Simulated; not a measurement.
HfTeSe: the effect of Hubbard term

The system is HfTeSe.

```
Hf Te Se
1.0
     3.88401    0.00000    0.00000
    -1.94201    3.36365    0.00000
     0.00000    0.00000    6.76958
Hf Te Se
1 1 1
Direct
  0.00000 0.00000 0.98177
  0.66667 0.33333 0.25072
  0.33333 0.66667 0.76752
```

The cell comes from a database or a generator and needn't be the stable form of this composition.

Alike in all runs:

| Property | Result |
| --- | --- |
| Program | unnamed code |
| Task | single point |
| Functional | PBEsol |
| Potentials or basis | built-in PAW |
| Cutoff | 420 eV (not typed: the program's choice for these potentials) |
| k mesh | 8 × 8 × 4 |
| Occupations | fermi-dirac, width 0.05 eV |
| Spin | no spin polarisation |
| Hubbard projectors | ortho-atomic (the default) |
| Double counting | fll (the default) |

Question: One run gave: gap on the mesh 0.31 eV; pressure 0.8 GPa; largest force 0.24 eV/Å. Which Hubbard term did it use?
A. Hf d U = 6 eV
B. Hf d U = 5 eV
C. Hf d U = 3 eV
D. Hf d U = 2 eV
E. Hf d U = 8 eV

Answer: C.

| Hubbard term | gap on the mesh (eV) | pressure (GPa) | largest force (eV/Å) |
| --- | --- | --- | --- |
| none | none | -1.9 | 0.10 |
| Hf d U = 2 eV | 0.13 | -0.1 | 0.14 |
| Hf d U = 3 eV | 0.31 | 0.8 | 0.24 |
| Hf d U = 4 eV | 0.53 | 1.8 | 0.35 |
| Hf d U = 5 eV | 0.78 | 2.8 | 0.47 |
| Hf d U = 6 eV | 1.06 | 3.9 | 0.59 |
| Hf d U = 8 eV | 1.71 | 6.0 | 0.84 |


A k mesh can miss the band edges.

A gap of «none» marks a metal or a gap under the smearing width.

Runs at the PBE level aren't shown here.

Wall times with 3 atoms in the input: PBEsol single point, 4.2 s; PBEsol+U single point (6 runs), 7.6 to 9.4 s each. They ran on 2 threads of Arm Neoverse V2. Launch command: `dft run input.yaml --threads 2 --pin off --max-ram 5632MiB --backend cpu --events-out ev --progress --plain --runs-dir out`. This isn't a like-for-like benchmark. The hosts were shared with other jobs. The program was a development build.
